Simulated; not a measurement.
# ZrS: a line through an energy map

How does the energy of ZrS (Fm-3m, No. 225; 2 atoms in the cell) vary with length along [111] over the lengths across it, at volume per atom = 18.27 Å³?

The COD entry's cell or inner coordinates are ideal or old and differ from later refinements, so a difference from it is no clean test against experiment.

Computed with an electronic-structure code (DFT LDA, scalar-relativistic, plane waves, PAW, unless a step's input says otherwise).

1 further run of the same task is left out (set aside as unsound or not needed).

### Step 1. The starting structure

The structure is cubic, space group Fm-3m (No. 225). Conventional cell: a = 5.134 Å, b = 5.134 Å, c = 5.134 Å, α = 90.00°, β = 90.00°, γ = 90.00°. Zr (site symmetry m-3m) is surrounded by 6 S at 2.57 Å. Around S (site symmetry m-3m) lie 6 Zr at 2.57 Å.

As a file:

```cif
data_structure
_symmetry_space_group_name_H-M 'P 1'
_symmetry_Int_Tables_number 1
_cell_length_a 3.6305
_cell_length_b 3.6305
_cell_length_c 3.6305
_cell_angle_alpha 60.000
_cell_angle_beta 60.000
_cell_angle_gamma 60.000
_cell_volume 33.84
loop_
_atom_site_label
_atom_site_type_symbol
_atom_site_fract_x
_atom_site_fract_y
_atom_site_fract_z
_atom_site_occupancy
Zr1 Zr 0.00000 0.00000 0.00000 1
S1 S 0.50000 0.50000 0.50000 1
```

This cell was relaxed beforehand with the same method: volume 16.92 Å³/atom, gap on the mesh none (metal).

### Step 2. Plan of the line

The energy is mapped over volume and the cell's shape.

First coordinate, volume per atom: 5 values from 14.21 to 19.62 Å³. Second coordinate, length along [111] over the lengths across it, relative to the cubic cell: 5 values from 0.834 to 1.200.

Nothing else is relaxed (symmetry fixes all fractional coordinates). Energies count from the relaxed crystal. Points are written as (first, second).

### Step 3. Grid point (18.27 Å³, 0.834)

input.yaml reads:

```yaml
crystal:
  lattice:
    - [-0.3104594305, 2.4881532239, 2.4881532239]
    - [2.4881532239, -0.3104594305, 2.4881532239]
    - [2.4881532239, 2.4881532239, -0.3104594305]
  atoms:
    - { symbol: Zr, position: [0.0, 0.0, 0.0] }
    - { symbol: S, position: [0.5, 0.5, 0.5] }
basis:
  ecutwfc: 420
kpoints:
  mp_grid: { grid: [16, 16, 16] }
hamiltonian:
  xc: lda
  pseudopotentials: { kind: paw, paw: { folder: soft_1 } }
scf:
  occupations: { method: gaussian, width: 0.15 }
output:
  forces: true
  stress: true
  eigenvalues: true
```

On the command line:

```sh
dft run input.yaml --threads 1 --pin off --max-ram 2048MiB --backend cpu --events-out ev --progress --plain --runs-dir out
```

The program printed (excerpt; [...] marks lines left out):

```text
Warning: <dir> the record states the generating functional pbe (its physics header spells it `PBE`), which answers neither for hamiltonian.xc's functional nor for the lda family's — results may be inconsistent (PPs are generated against a specific XC)
[...]
Warning: RAYON_NUM_THREADS=1 ignored (pool sized by the plan → 1); use --threads N
[...]
Pseudopotentials: kind: paw
Pseudopotential: Zr, paw, valence charge 12, recommended cutoff 420 eV (normal), <dir>
Pseudopotential: S, paw, valence charge 6, recommended cutoff 420 eV (normal), <dir>
Functional definition: SPW92
[...]
Crystal: 2 atoms, lattice volume = 36.544 Å³
Basis set: ecut = 420 eV, 711 PW (Γ)
Bands: 13, of which v1, the nominal top of the filled ones, is band 9 counted from 1 (8 counted from 0)
Symmetry: 12 space group operations
Space group: R-3m (ITA 166), of the structure as read, at distance tolerance 3.3e-5 Å
k-points: 417 of 4096
[...]
SCF iter   1: F=—  HF=-4950.118852 eV  |F-HF|=—  |Δ(HF+E_count)|=         —  Δρ=2.96e-2  dr2=4.52e-1  ethr=3.10e-3  ⟨swp⟩=6.1  Hψ=75707  notcnv=0  defer=3
[...]
SCF iter   7: F=-4949.986724 eV  HF=-4949.986724 eV  |F-HF|=7.02e-10  |Δ(HF+E_count)|=   3.84e-8  Δρ=2.82e-6  dr2=2.49e-9  ethr=5.56e-10  ⟨swp⟩=10.0  Hψ=35008  notcnv=0
[...]
SCF converged after 7 iterations
Free energy (F): -4949.986724 eV
[...]
E sigma→0 (E₀):  -4949.978578 eV
Entropy (-TS):   -0.016292 eV (-8.146 meV/atom)
Fermi energy:    14.082639 eV
[...]
--- Forces (eV/Å), atoms counted from 1 ---
  atom   1  Zr     0.00000000    -0.00000000    -0.00000000
  atom   2  S      0.00000000     0.00000000     0.00000000
[...]
--- Stress (GPa, compression-positive) ---
       -9.971241       3.156648       3.156648
        3.156648      -9.971241       3.156648
        3.156648       3.156648      -9.971241
  P = ⅓ Tr σ = -9.9712 GPa (-99.712 kbar)
--- Band table (eV; the first three rows and the last of 417) ---
  k-point 0: bands = ["-35.7598", "-13.8049", "-13.8049", "-13.6642", "-1.5462", "10.5185", "10.5185", "11.2987", "12.1578", "12.1578", "13.7380", "13.7380", "13.8374", "16.3364", "21.7560", "25.5139", "25.5139"]
[...]
```

It took 20 s on 1 thread of Intel Xeon Platinum 8259CL at 2.50GHz (Skylake/Cascade Lake), shared host; peak memory 0.54 GiB.

Energy on the map's scale: 115 meV/atom.

### Step 4. Grid point (18.27 Å³, 0.913)

Edit input.yaml of step 3 so:

```diff
@@ -2,5 +2,5 @@
   lattice:
-    - [-0.3104594305, 2.4881532239, 2.4881532239]
-    - [2.4881532239, -0.3104594305, 2.4881532239]
-    - [2.4881532239, 2.4881532239, -0.3104594305]
+    - [-0.1574707019, 2.5575413995, 2.5575413995]
+    - [2.5575413995, -0.1574707019, 2.5575413995]
+    - [2.5575413995, 2.5575413995, -0.1574707019]
   atoms:
@@ -21 +21,5 @@
   eigenvalues: true
+  write_density: true
+  write_potential: true
+  elf: true
+  volumetric_format: npy
```

On the command line:

```sh
dft run input.yaml --threads 1 --pin off --max-ram 2048MiB --backend cpu --events-out ev --progress --plain --runs-dir out
```

The program printed (excerpt; [...] marks lines left out):

```text
Warning: <dir> the record states the generating functional pbe (its physics header spells it `PBE`), which answers neither for hamiltonian.xc's functional nor for the lda family's — results may be inconsistent (PPs are generated against a specific XC)
[...]
Warning: RAYON_NUM_THREADS=1 ignored (pool sized by the plan → 1); use --threads N
[...]
Pseudopotentials: kind: paw
Pseudopotential: Zr, paw, valence charge 12, recommended cutoff 420 eV (normal), <dir>
Pseudopotential: S, paw, valence charge 6, recommended cutoff 420 eV (normal), <dir>
Functional definition: SPW92
[...]
Crystal: 2 atoms, lattice volume = 36.544 Å³
Basis set: ecut = 420 eV, 699 PW (Γ)
Bands: 13, of which v1, the nominal top of the filled ones, is band 9 counted from 1 (8 counted from 0)
Symmetry: 12 space group operations
Space group: R-3m (ITA 166), of the structure as read, at distance tolerance 3.3e-5 Å
k-points: 417 of 4096
[...]
SCF iter   1: F=—  HF=-4950.204649 eV  |F-HF|=—  |Δ(HF+E_count)|=         —  Δρ=2.82e-2  dr2=3.93e-1  ethr=3.10e-3  ⟨swp⟩=6.1  Hψ=75586  notcnv=0  defer=1
[...]
SCF iter   7: F=-4950.089419 eV  HF=-4950.089419 eV  |F-HF|=7.34e-10  |Δ(HF+E_count)|=   2.88e-8  Δρ=2.76e-6  dr2=2.33e-9  ethr=5.56e-10  ⟨swp⟩=13.6  Hψ=47568  notcnv=0
[...]
SCF converged after 7 iterations
Free energy (F): -4950.089419 eV
[...]
E sigma→0 (E₀):  -4950.081863 eV
Entropy (-TS):   -0.015112 eV (-7.556 meV/atom)
Fermi energy:    14.115029 eV
[...]
--- Forces (eV/Å), atoms counted from 1 ---
  atom   1  Zr     0.00000000    -0.00000000    -0.00000000
  atom   2  S     -0.00000000     0.00000000    -0.00000000
[...]
--- Stress (GPa, compression-positive) ---
      -10.053462       1.676343       1.676343
        1.676343     -10.053462       1.676343
        1.676343       1.676343     -10.053462
  P = ⅓ Tr σ = -10.0535 GPa (-100.535 kbar)
--- Band table (eV; the first three rows and the last of 417) ---
  k-point 0: bands = ["-35.7336", "-13.7768", "-13.7768", "-13.6844", "-1.5681", "10.5446", "10.5446", "10.9971", "12.4747", "12.4747", "13.3852", "13.5285", "13.5285", "15.9591", "21.4480", "26.0156", "26.0156"]
[...]
```

Wall time 25 s (1 thread of Intel Xeon Platinum 8259CL at 2.50GHz (Skylake/Cascade Lake), shared host); peak memory 0.52 GiB.

Axes a, b and c in the maps are those of this run's conventional cell (a, b, c = 3.840, 3.840, 8.587 Å).

Density in a lattice plane of the grid's cell (edges 3.84 and 8.59 Å, at 0.000 of the third edge), which holds Zr and S.

Ten even steps from '0' (0.07 e/Å³) to '9' (4.24 e/Å³):
```
9720000027
2100000001
0000000000
0000000000
0000000000
0000000000
0000000000
1100000001
2210000012
0120000021
2210000012
1100000001
0000000000
0000000000
0000000000
0000000000
0000000000
2100000001
9720000027
8930000039
```
Columns run along the first of these edges and rows up along the second, over one cell in 10 and 20 even steps from the bottom left corner. Atoms in the plane (fractional): Zr at (0.00, 0.00), S at (1.00, 0.50).

ELF in the same plane.

Values, 12 rows by 6 columns:
```
0.77 0.42 0.24 0.53 0.24 0.42
0.13 0.19 0.56 0.72 0.56 0.19
0.12 0.17 0.24 0.25 0.24 0.17
0.41 0.24 0.11 0.20 0.11 0.24
0.81 0.80 0.25 0.13 0.25 0.80
0.01 0.73 0.57 0.22 0.57 0.73
0.81 0.80 0.25 0.13 0.25 0.80
0.41 0.24 0.11 0.20 0.11 0.24
0.12 0.17 0.24 0.25 0.24 0.17
0.13 0.19 0.56 0.72 0.56 0.19
0.77 0.42 0.24 0.53 0.24 0.42
0.07 0.77 0.12 0.17 0.12 0.77
```
Columns run along the first of these edges and rows up along the second, over one cell in 6 and 12 even steps from the bottom left corner. Atoms in the plane (fractional): Zr at (0.00, 0.00), S at (1.00, 0.50).

Both are smooth fields of the valence electrons: close to the nuclei they are not physical.

Outside the cores ELF peaks at 0.84 in the shell around S, 0.8 Å from S.

On the map this point reads 64 meV/atom.

### Step 5. The run at (18.27 Å³, 1.000)

input.yaml reads:

```yaml
crystal:
  lattice:
    - [0.0, 2.6338762256, 2.6338762256]
    - [2.6338762256, 0.0, 2.6338762256]
    - [2.6338762256, 2.6338762256, 0.0]
  atoms:
    - { symbol: Zr, position: [0.0, 0.0, 0.0] }
    - { symbol: S, position: [0.5, 0.5, 0.5] }
basis:
  ecutwfc: 420
kpoints:
  mp_grid: { grid: [16, 16, 16] }
hamiltonian:
  xc: lda
  pseudopotentials: { kind: paw, paw: { folder: soft_1 } }
scf:
  occupations: { method: gaussian, width: 0.15 }
output:
  forces: true
  stress: true
  eigenvalues: true
```

On the command line:

```sh
dft run input.yaml --threads 1 --pin off --max-ram 2048MiB --backend cpu --events-out ev --progress --plain --runs-dir out
```

The program printed (excerpt; [...] marks lines left out):

```text
Warning: <dir> the record states the generating functional pbe (its physics header spells it `PBE`), which answers neither for hamiltonian.xc's functional nor for the lda family's — results may be inconsistent (PPs are generated against a specific XC)
[...]
Warning: RAYON_NUM_THREADS=1 ignored (pool sized by the plan → 1); use --threads N
[...]
Pseudopotentials: kind: paw
Pseudopotential: Zr, paw, valence charge 12, recommended cutoff 420 eV (normal), <dir>
Pseudopotential: S, paw, valence charge 6, recommended cutoff 420 eV (normal), <dir>
Functional definition: SPW92
[...]
Crystal: 2 atoms, lattice volume = 36.544 Å³
Basis set: ecut = 420 eV, 725 PW (Γ)
Bands: 13, of which v1, the nominal top of the filled ones, is band 9 counted from 1 (8 counted from 0)
Symmetry: 48 space group operations
Space group: Fm-3m (ITA 225), of the structure as read, at distance tolerance 3.3e-5 Å
k-points: 145 of 4096
[...]
SCF iter   1: F=—  HF=-4950.232128 eV  |F-HF|=—  |Δ(HF+E_count)|=         —  Δρ=2.77e-2  dr2=3.66e-1  ethr=3.10e-3  ⟨swp⟩=6.1  Hψ=26154  notcnv=0
[...]
SCF iter   7: F=-4950.124729 eV  HF=-4950.124729 eV  |F-HF|=9.18e-10  |Δ(HF+E_count)|=   2.51e-8  Δρ=2.79e-6  dr2=2.48e-9  ethr=5.56e-10  ⟨swp⟩=9.8  Hψ=12088  notcnv=0
[...]
SCF converged after 7 iterations
Free energy (F): -4950.124729 eV
[...]
E sigma→0 (E₀):  -4950.117428 eV
Entropy (-TS):   -0.014602 eV (-7.301 meV/atom)
Fermi energy:    14.142575 eV
[...]
--- Forces (eV/Å), atoms counted from 1 ---
  atom   1  Zr    -0.00000000     0.00000000     0.00000000
  atom   2  S      0.00000000    -0.00000000    -0.00000000
[...]
--- Stress (GPa, compression-positive) ---
      -10.155515       0.000000       0.000000
        0.000000     -10.155515      -0.000000
       -0.000000       0.000000     -10.155515
  P = ⅓ Tr σ = -10.1555 GPa (-101.555 kbar)
--- Band table (eV; the first three rows and the last of 145) ---
  k-point 0: bands = ["-35.7200", "-13.7379", "-13.7379", "-13.7379", "-1.5746", "10.6636", "10.6636", "10.6636", "12.7982", "12.7982", "12.7982", "13.4522", "13.4522", "15.8445", "21.3590", "26.2481", "26.2481"]
[...]
```

Run time: 7 s. Hardware: 1 thread of Intel Xeon Platinum 8259CL at 2.50GHz (Skylake/Cascade Lake), shared host; peak memory 0.41 GiB.

Energy on the map's scale: 46 meV/atom.

(Part 1 of 2 ends here.)
